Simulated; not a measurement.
# The first electron to leave Ge³⁺

Ge³⁺ stands in [Ar] 3d10 4s1. From which sub-shell is an electron easiest to take? Each removal is a run of its own. The parent's configuration is the lowest that an earlier search found at this level.

Method: Dirac Kohn-Sham, BLYP, spin-unpolarised, spherical densities, finite nucleus. Code: a radial shooting solver on a logarithmic mesh, Libxc functionals.

1 further run of the same task is left out (set aside as unsound or not needed).

**Experimental background.**

From NIST: ionisation energy of Ge³⁺ 45.7155 eV.

The runs below are set against these values where they give the same quantity.

## (1) What is computed

```
element            : germanium (Z = 32)
charge             : +3
electrons          : 29
configuration      : [Ar] 3d10 4s1
nuclear rms radius : 4.0742 fm
```

In the logs a row gives level, spin channel, occupation and eigenvalue; Etot, Ekin, Encl (electron-nucleus), Eh (Hartree) and Exc are energies, all in hartree; err is the last residual, it the number of iterations.

A shell typed twice in an input gives the lower j, then the higher j.

## (2) The parent, Ge³⁺

From an earlier run at this level the parent has E = -2097.198951 hartree and these outer levels (eV):

```tsv
level	occupation	energy (eV)
2p1/2	2	-1254.3
2p3/2	4	-1222.4
3s1/2	2	-202.16
3p1/2	2	-152.29
3p3/2	4	-148.00
3d3/2	4	-63.368
3d5/2	6	-62.775
4s1/2	1	-40.685
```

## (3) Remove 4s1/2: [Ar] 3d10

The run's settings:

```text
Z 32
configuration [Ar] 3d10
relativity Dirac
functional b88,lyp
spin unpolarised
j_filling energy
nucleus finite rms 4.0742 fm
c 137.035999084
```

Standard output:

```text
1s1/2   1   2.0000        -404.64525429
2s1/2   1   2.0000         -52.21209246
2p1/2   1   2.0000         -46.65613159
2p3/2   1   4.0000         -45.48328976
3s1/2   1   2.0000          -7.98676410
3p1/2   1   2.0000          -6.15332842
3p3/2   1   4.0000          -5.99544775
3d3/2   1   4.0000          -2.87899000
3d5/2   1   6.0000          -2.85696670
Etot -2095.4843161880895
Ekin 2140.0128138315004
Encl -5005.6786663592275
Eh 848.9744734354707
Exc -78.79293709583331
err 4.22237556943619e-10
it 17
```

E − E(parent) = 46.658 eV.

## (4) Remove 3d5/2: [Ar] 3d(3/2: 4, 5/2: 5) 4s1

Changes since step 3:

```diff
@@ -1,3 +1,3 @@
 Z 32
-configuration [Ar] 3d10
+configuration [Ar] 3d4 3d5 4s1
 relativity Dirac
```

Standard output:

```text
1s1/2   1   2.0000        -405.08118980
2s1/2   1   2.0000         -52.69575604
2p1/2   1   2.0000         -47.13561565
2p3/2   1   4.0000         -45.96330343
3s1/2   1   2.0000          -8.38003165
3p1/2   1   2.0000          -6.54054940
3p3/2   1   4.0000          -6.37903814
3d3/2   1   4.0000          -3.24629114
3d5/2   1   5.0000          -3.22290441
4s1/2   1   1.0000          -2.05189910
Etot -2094.441613626541
Ekin 2139.110480123389
Encl -4992.777641443301
Eh 837.420864749336
Exc -78.19531705596496
err 3.3742159091332605e-10
it 17
```

E − E(parent) = 75.031 eV.

## (5) Remove 3d3/2: [Ar] 3d(3/2: 3, 5/2: 6) 4s1

Changes since step 4:

```diff
@@ -1,3 +1,3 @@
 Z 32
-configuration [Ar] 3d4 3d5 4s1
+configuration [Ar] 3d3 3d6 4s1
 relativity Dirac
```

Standard output:

```text
1s1/2   1   2.0000        -405.08663047
2s1/2   1   2.0000         -52.70053657
2p1/2   1   2.0000         -47.14062779
2p3/2   1   4.0000         -45.96828903
3s1/2   1   2.0000          -8.38173557
3p1/2   1   2.0000          -6.54223919
3p3/2   1   4.0000          -6.38068699
3d3/2   1   3.0000          -3.24792767
3d5/2   1   6.0000          -3.22452592
4s1/2   1   1.0000          -2.05212609
Etot -2094.4182193887495
Ekin 2139.0407893273714
Encl -4992.608945311506
Eh 837.3407254313413
Exc -78.19078883595562
err 3.426748156588141e-10
it 17
```

E − E(parent) = 75.668 eV.

## (6) Remove 3p3/2: [Ne] 3s2 3p(1/2: 2, 3/2: 3) 3d10 4s1

Changes since step 5:

```diff
@@ -1,3 +1,3 @@
 Z 32
-configuration [Ar] 3d3 3d6 4s1
+configuration [Ne] 3s2 3p2 3p3 3d10 4s1
 relativity Dirac
```

Standard output:

```text
1s1/2   1   2.0000        -405.29080527
2s1/2   1   2.0000         -52.73756221
2p1/2   1   2.0000         -47.19731767
2p3/2   1   4.0000         -46.02258243
3s1/2   1   2.0000          -8.40824079
3p1/2   1   2.0000          -6.56940695
3p3/2   1   3.0000          -6.40770999
3d3/2   1   4.0000          -3.26736486
3d5/2   1   6.0000          -3.24395112
4s1/2   1   1.0000          -2.05777758
Etot -2091.281667517298
Ekin 2135.8803331451454
Encl -4985.2255611279215
Eh 836.0856236723562
Exc -78.02206320687813
err 3.09800812171246e-10
it 17
```

E − E(parent) = 161.02 eV.

## (7) Ion rearranged (move 3d5/2 to 4p1/2 after a removal): [Ar] 3d(3/2: 4, 5/2: 5) 4p(1/2: 1, 3/2: 0)

Changes since step 6:

```diff
@@ -1,3 +1,3 @@
 Z 32
-configuration [Ne] 3s2 3p2 3p3 3d10 4s1
+configuration [Ar] 3d4 3d5 4p1 4p0
 relativity Dirac
```

Standard output:

```text
1s1/2   1   2.0000        -405.12923634
2s1/2   1   2.0000         -52.74330900
2p1/2   1   2.0000         -47.18273629
2p3/2   1   4.0000         -46.01045107
3s1/2   1   2.0000          -8.42885056
3p1/2   1   2.0000          -6.58906296
3p3/2   1   4.0000          -6.42749508
3d3/2   1   4.0000          -3.29353797
3d5/2   1   5.0000          -3.27011032
4p1/2   1   1.0000          -1.65349172
4p3/2   1   0.0000          -1.63442998
Etot -2094.0176888625315
Ekin 2138.6692223646114
Encl -4990.637457262069
Eh 836.0904060901726
Exc -78.1398600552466
err 4.0070406370770243e-10
it 17
```

E − E(parent) = 86.567 eV.

## (8) Results

```tsv
case	final configuration	Δ-SCF (eV)	−ε of the level emptied (eV)
remove 4s1/2	[Ar] 3d10	46.658	40.685
remove 3d5/2	[Ar] 3d(3/2: 4, 5/2: 5) 4s1	75.031	62.775
remove 3d3/2	[Ar] 3d(3/2: 3, 5/2: 6) 4s1	75.668	63.368
ion rearranged (move 3d5/2 to 4p1/2 after a removal)	[Ar] 3d(3/2: 4, 5/2: 5) 4p(1/2: 1, 3/2: 0)	86.567	-
remove 3p3/2	[Ne] 3s2 3p(1/2: 2, 3/2: 3) 3d10 4s1	161.02	148.00
```

Removal from 4s1/2 costs least (46.658 eV), ahead of 3d5/2 (75.031 eV). 4s1/2 is also the highest occupied level of the parent. NIST lists 45.716 eV (measured), between the same two configurations. Spin polarisation and multiplet splitting are left out, so open shells lie too high by an amount that depends on their filling.

Run times: 6 timed runs behind this took 0.08 to 0.1 s of wall time each (median 0.09 s), on one thread (processor not recorded).
